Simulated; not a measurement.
**CH4ClF2MoNO: a spread of methods and bases**

How do the results and run time of CH4ClF2MoNO respond when the settings are drawn wide?

Program: an electronic-structure code, Gaussian basis. Level of theory: the settings change from run to run. These are calculated values, not measurements.

**1. The relaxed structure**

The structure was relaxed beforehand with PBE0-D4 in a triple-zeta def2 set. Mo takes a core potential in def2 sets; no spin-orbit term is included.

SMILES `C[N]=[Mo]([OH])([F])([F])[Cl]`, 11 atoms, charge 0, spin multiplicity 1.

Atoms are counted from 1 here; the program's logs count them from 0.

Bond lengths: C1–N2 1.405 Å, C1–H8 1.095 Å, C1–H9 1.098 Å, C1–H10 1.095 Å, N2–Mo3 1.719 Å, Mo3–O4 1.842 Å, Mo3–F5 1.840 Å, Mo3–F6 1.903 Å, Mo3–Cl7 2.291 Å, O4–H11 0.963 Å. Angles: N2–C1–H8 110.6°, N2–C1–H9 108.8°, N2–C1–H10 110.7°, H8–C1–H9 109.0°, H8–C1–H10 108.9°, H9–C1–H10 108.9°, C1–N2–Mo3 163.0°, N2–Mo3–O4 100.2°, N2–Mo3–F5 95.4°, N2–Mo3–F6 167.6°, N2–Mo3–Cl7 87.3°, O4–Mo3–F5 116.6°, O4–Mo3–F6 90.6°, O4–Mo3–Cl7 115.3°, F5–Mo3–F6 84.9°, F5–Mo3–Cl7 126.6°, F6–Mo3–Cl7 82.6°, Mo3–O4–H11 118.1°.

**2. LC-wPBE/STO-3G**

This run has unrestricted orbitals, the search for lower states set to full.

Input file in.yaml:

```yaml
crystal:
  periodic: [false, false, false]
  atoms:
    - {symbol: C, position_ang: [0.992741, -1.522595, -0.565639]}
    - {symbol: N, position_ang: [0.118824, -0.456466, -0.292737]}
    - {symbol: Mo, position_ang: [-0.511078, 1.089850, 0.114926]}
    - {symbol: O, position_ang: [-1.885102, 0.597626, 1.238958]}
    - {symbol: F, position_ang: [-0.977544, 1.547467, -1.605293]}
    - {symbol: F, position_ang: [-0.819969, 2.925786, 0.507417]}
    - {symbol: Cl, position_ang: [1.491520, 1.512461, 1.144536]}
    - {symbol: H, position_ang: [1.129167, -1.641741, -1.645406]}
    - {symbol: H, position_ang: [1.965602, -1.309413, -0.104024]}
    - {symbol: H, position_ang: [0.602351, -2.458193, -0.152056]}
    - {symbol: H, position_ang: [-2.041112, -0.341683, 1.380119]}
basis:
  gaussian: {orbitals: STO-3G}
magnetization: {spin_polarized: true, initial_magnetization: 0}
hamiltonian: {xc: {name: LC-wPBE}}
scf: {lower_state_search: full}
output: {forces: true}
```

Command:

```sh
$ dft run in.yaml --threads 4 --pin off --events-out ev --progress --plain --max-ram 11315MiB
```

What it wrote (excerpt; [...] marks lines left out):

```text
Functional definition: LC-wPBE
  name "LC-wPBE"
  cite "Vydrov & Scuseria, J. Chem. Phys. 125, 234109 (2006) doi:10.1063/1.2409292"
  cite "Heyd & Scuseria, J. Chem. Phys. 120, 7274 (2004) doi:10.1063/1.1668634"
  cite "Ernzerhof & Perdew, J. Chem. Phys. 109, 3313 (1998) doi:10.1063/1.476928"
  cite "Perdew, Burke & Ernzerhof, Phys. Rev. Lett. 77, 3865 (1996) doi:10.1103/PhysRevLett.77.3865"
  parent pbe
[...]
856 factors; integrals over basis functions are off by at most 3.0e-4 eV
274 factors; integrals over basis functions are off by at most 3.4e-6 eV
[...]
mean field -129454.74662480 eV, -4757.3741908826 hartree, gradient 6.0e-5 eV, S^2 0.000000; 5 other end points of the search recorded, 0 dependent functions left out
[...]
reference -129454.74662481 eV, -4757.3741908828 hartree; 51, 51 occupied and 14, 14 virtual orbitals, 856 factors
Total energy: -129454.74662481 eV, -4757.3741908828 hartree
Atom 0 at     0.992741    -1.522595    -0.565639 Å, force     1.474223    -1.675301    -0.351117 eV/Å
Atom 1 at     0.118824    -0.456466    -0.292737 Å, force    -2.410016     3.725028     0.783271 eV/Å
Atom 2 at    -0.511078     1.089850     0.114926 Å, force    -2.107115     1.680293    -1.317719 eV/Å
Atom 3 at    -1.885102     0.597626     1.238958 Å, force     1.653064     3.552572    -1.623755 eV/Å
Atom 4 at    -0.977544     1.547467    -1.605293 Å, force     0.712444    -0.705745     3.144700 eV/Å
Atom 5 at    -0.819969     2.925786     0.507417 Å, force     0.563964    -3.255975    -0.765833 eV/Å
Atom 6 at     1.491520     1.512461     1.144536 Å, force     0.004040     0.092127    -0.019464 eV/Å
Atom 7 at     1.129167    -1.641741    -1.645406 Å, force     0.132200    -0.156046    -0.336444 eV/Å
Atom 8 at     1.965602    -1.309413    -0.104024 Å, force     0.336835    -0.099982     0.063965 eV/Å
Atom 9 at     0.602351    -2.458193    -0.152056 Å, force    -0.028790    -0.363396     0.087924 eV/Å
Atom 10 at    -2.041112    -0.341683     1.380119 Å, force    -0.330850    -2.793574     0.334472 eV/Å
Dipole moment:    -0.478312    -0.823171    -0.285984 e Å
```

Run time: 3.2 s. Hardware: 4 threads of AMD EPYC 9R45, shared host.

Largest force 4.505 eV/Å, dipole 4.77 D, ⟨S²⟩ 0.000.

**3. SVWN5/x2c-TZVPPall**

This run has atoms shaken by 0.03 Å, a grid of angular degree 23.

Input file in.yaml:

```yaml
crystal:
  periodic: [false, false, false]
  atoms:
    - {symbol: C, position_ang: [0.981508, -1.500337, -0.611023]}
    - {symbol: N, position_ang: [0.081698, -0.506415, -0.284454]}
    - {symbol: Mo, position_ang: [-0.507391, 1.111097, 0.141360]}
    - {symbol: O, position_ang: [-1.901649, 0.579736, 1.247898]}
    - {symbol: F, position_ang: [-0.967060, 1.541765, -1.615528]}
    - {symbol: F, position_ang: [-0.806503, 2.893461, 0.455371]}
    - {symbol: Cl, position_ang: [1.462754, 1.505600, 1.118299]}
    - {symbol: H, position_ang: [1.087955, -1.607538, -1.597687]}
    - {symbol: H, position_ang: [1.951939, -1.336987, -0.131613]}
    - {symbol: H, position_ang: [0.610502, -2.432928, -0.163803]}
    - {symbol: H, position_ang: [-2.009642, -0.367023, 1.396417]}
basis:
  gaussian: {orbitals: x2c-TZVPPall, final_grid: {core_spheres: 8, valence_spheres: 7, degree: 23}}
hamiltonian: {xc: {name: SVWN5}}
output: {forces: true}
```

The command is unchanged.

What it wrote (excerpt; [...] marks lines left out):

```text
Functional definition: SVWN5
  name "SVWN5"
  cite "Dirac, Proc. Camb. Phil. Soc. 26, 376 (1930) doi:10.1017/S0305004100016108"
  cite "Slater, Phys. Rev. 81, 385 (1951) doi:10.1103/PhysRev.81.385"
  cite "Vosko, Wilk & Nusair, Can. J. Phys. 58, 1200 (1980) doi:10.1139/p80-159"
[...]
1862 factors; their error is unknown
[...]
mean field -132578.37191235 eV, -4872.1653029307 hartree, gradient 2.7e-5 eV, S^2 0.000000; 0 other end points of the search recorded, 0 dependent functions left out
[...]
reference -132578.37198106 eV, -4872.1653054558 hartree; 51, 51 occupied and 281, 281 virtual orbitals, 1862 factors
Total energy: -132578.37198106 eV, -4872.1653054558 hartree
Relativity: scalar
Atom 0 at     0.981508    -1.500337    -0.611023 Å, force    -0.995251    -0.084031     4.310333 eV/Å
Atom 1 at     0.081698    -0.506415    -0.284454 Å, force     0.034345     1.985477     0.305021 eV/Å
Atom 2 at    -0.507391     1.111097     0.141360 Å, force    -0.786669    -2.987286    -1.369043 eV/Å
Atom 3 at    -1.901649     0.579736     1.247898 Å, force     0.293242     0.883344    -0.075823 eV/Å
Atom 4 at    -0.967060     1.541765    -1.615528 Å, force     0.200973    -0.109650     0.633780 eV/Å
Atom 5 at    -0.806503     2.893461     0.455371 Å, force    -0.183638     1.350380     0.315760 eV/Å
Atom 6 at     1.462754     1.505600     1.118299 Å, force     0.475760     0.058899     0.247567 eV/Å
Atom 7 at     1.087955    -1.607538    -1.597687 Å, force     0.523305    -0.516889    -4.390814 eV/Å
Atom 8 at     1.951939    -1.336987    -0.131613 Å, force     0.450438     0.370722     0.155380 eV/Å
Atom 9 at     0.610502    -2.432928    -0.163803 Å, force    -0.003476    -0.479460    -0.118847 eV/Å
Atom 10 at    -2.009642    -0.367023     1.396417 Å, force    -0.009030    -0.471506    -0.013314 eV/Å
Dipole moment:     0.170012    -1.141303     0.051839 e Å
```

Wall time 1.6 s (4 threads of AMD EPYC 9R45, shared host).

Largest force 4.452 eV/Å, dipole 5.55 D.

**4. BHLYP/x2c-TZVPPall**

Set apart from the defaults: D3(BJ) dispersion.

Input file in.yaml:

```yaml
crystal:
  periodic: [false, false, false]
  atoms:
    - {symbol: C, position_ang: [0.992741, -1.522595, -0.565639]}
    - {symbol: N, position_ang: [0.118824, -0.456466, -0.292737]}
    - {symbol: Mo, position_ang: [-0.511078, 1.089850, 0.114926]}
    - {symbol: O, position_ang: [-1.885102, 0.597626, 1.238958]}
    - {symbol: F, position_ang: [-0.977544, 1.547467, -1.605293]}
    - {symbol: F, position_ang: [-0.819969, 2.925786, 0.507417]}
    - {symbol: Cl, position_ang: [1.491520, 1.512461, 1.144536]}
    - {symbol: H, position_ang: [1.129167, -1.641741, -1.645406]}
    - {symbol: H, position_ang: [1.965602, -1.309413, -0.104024]}
    - {symbol: H, position_ang: [0.602351, -2.458193, -0.152056]}
    - {symbol: H, position_ang: [-2.041112, -0.341683, 1.380119]}
basis:
  gaussian: {orbitals: x2c-TZVPPall}
hamiltonian: {xc: {name: BHLYP}, dispersion: d3bj}
```

Launched as before.

What it wrote:

```text
Functional definition: BHLYP
  name "BHLYP"
  cite "Becke, J. Chem. Phys. 98, 1372 (1993) doi:10.1063/1.464304"
  cite "Becke, Phys. Rev. A 38, 3098 (1988) doi:10.1103/PhysRevA.38.3098"
  cite "Lee, Yang & Parr, Phys. Rev. B 37, 785 (1988) doi:10.1103/PhysRevB.37.785"
  parameter a = 0.5
  exchange = (1 - a)*b88_x + a*exact_x
  correlation = lyp_c
2162 factors; their error is unknown
mean field evaluation 1: about -132792.6316 eV, gradient 1.0e2 eV
mean field evaluation 2: about -132670.7833 eV, gradient 3.0e2 eV
mean field evaluation 4: about -132809.0565 eV, gradient 2.1e1 eV
mean field evaluation 8: about -132809.7633 eV, gradient 2.5e-1 eV
mean field evaluation 16: about -132810.2077 eV, gradient 3.9e-3 eV
mean field -132810.20768755 eV, -4880.6851105253 hartree, gradient 4.9e-5 eV, S^2 0.000000; 0 other end points of the search recorded, 0 dependent functions left out
reference -132810.20791573 eV, -4880.6851189108 hartree; 51, 51 occupied and 281, 281 virtual orbitals, 2162 factors
Total energy: -132810.68898570 eV, -4880.7027979063 hartree
Relativity: scalar
```

Wall time 3.7 s (4 threads of AMD EPYC 9R45, shared host); peak memory 1.2 GiB.

**5. rPW86-PBE/def2-TZVPD**

Set apart from the defaults: atoms shaken by 0.03 Å.

Input file in.yaml:

```yaml
crystal:
  periodic: [false, false, false]
  atoms:
    - {symbol: C, position_ang: [0.938385, -1.446041, -0.591020]}
    - {symbol: N, position_ang: [0.074040, -0.473609, -0.267389]}
    - {symbol: Mo, position_ang: [-0.522428, 1.073688, 0.123865]}
    - {symbol: O, position_ang: [-1.893646, 0.616320, 1.239545]}
    - {symbol: F, position_ang: [-0.985908, 1.542631, -1.616831]}
    - {symbol: F, position_ang: [-0.784923, 2.924514, 0.538929]}
    - {symbol: Cl, position_ang: [1.471427, 1.477577, 1.121614]}
    - {symbol: H, position_ang: [1.118728, -1.671340, -1.654518]}
    - {symbol: H, position_ang: [1.951701, -1.297755, -0.137843]}
    - {symbol: H, position_ang: [0.621369, -2.428858, -0.094136]}
    - {symbol: H, position_ang: [-2.059624, -0.349220, 1.425121]}
basis:
  gaussian: {orbitals: def2-TZVPD}
hamiltonian: {xc: {name: rPW86-PBE}}
output: {forces: true}
```

Launched as before.

What it wrote (excerpt; [...] marks lines left out):

```text
Functional definition: rPW86-PBE
  name "rPW86-PBE"
  cite "Murray, Lee & Langreth, J. Chem. Theory Comput. 5, 2754 (2009) doi:10.1021/ct900365q"
  cite "Perdew, Burke & Ernzerhof, Phys. Rev. Lett. 77, 3865 (1996) doi:10.1103/PhysRevLett.77.3865"
  parent pbe
[...]
1723 factors; their error is unknown
[...]
mean field -24493.83689288 eV, -900.1319032943 hartree, gradient 1.1e-5 eV, S^2 0.000000; 0 other end points of the search recorded, 0 dependent functions left out
[...]
reference -24493.83706451 eV, -900.1319096017 hartree; 37, 37 occupied and 279, 279 virtual orbitals, 1723 factors
Total energy: -24493.83706451 eV, -900.1319096017 hartree
Atom 0 at     0.938385    -1.446041    -0.591020 Å, force     1.988300    -3.726340     0.714666 eV/Å
Atom 1 at     0.074040    -0.473609    -0.267389 Å, force    -0.213383    -0.412209    -0.812304 eV/Å
Atom 2 at    -0.522428     1.073688     0.123865 Å, force    -0.485334     1.969992    -0.145852 eV/Å
Atom 3 at    -1.893646     0.616320     1.239545 Å, force    -1.549254    -1.390647     1.385335 eV/Å
Atom 4 at    -0.985908     1.542631    -1.616831 Å, force    -0.157631     0.147102    -0.634948 eV/Å
Atom 5 at    -0.784923     2.924514     0.538929 Å, force    -0.218030     0.867985     0.056287 eV/Å
Atom 6 at     1.471427     1.477577     1.121614 Å, force     1.043412     0.152893     0.510970 eV/Å
Atom 7 at     1.118728    -1.671340    -1.654518 Å, force    -0.378530     0.327075    -0.082257 eV/Å
Atom 8 at     1.951701    -1.297755    -0.137843 Å, force    -0.320711     0.372702    -0.139186 eV/Å
Atom 9 at     0.621369    -2.428858    -0.094136 Å, force     0.156574     0.726330    -0.646384 eV/Å
Atom 10 at    -2.059624    -0.349220     1.425121 Å, force     0.134588     0.965118    -0.206327 eV/Å
Dipole moment:     0.074009    -1.261246    -0.010722 e Å
```

Wall time 4.6 s (4 threads of AMD EPYC 9R45, shared host).

Largest force 4.284 eV/Å, dipole 6.07 D.

(Part 1 of 2 ends here.)
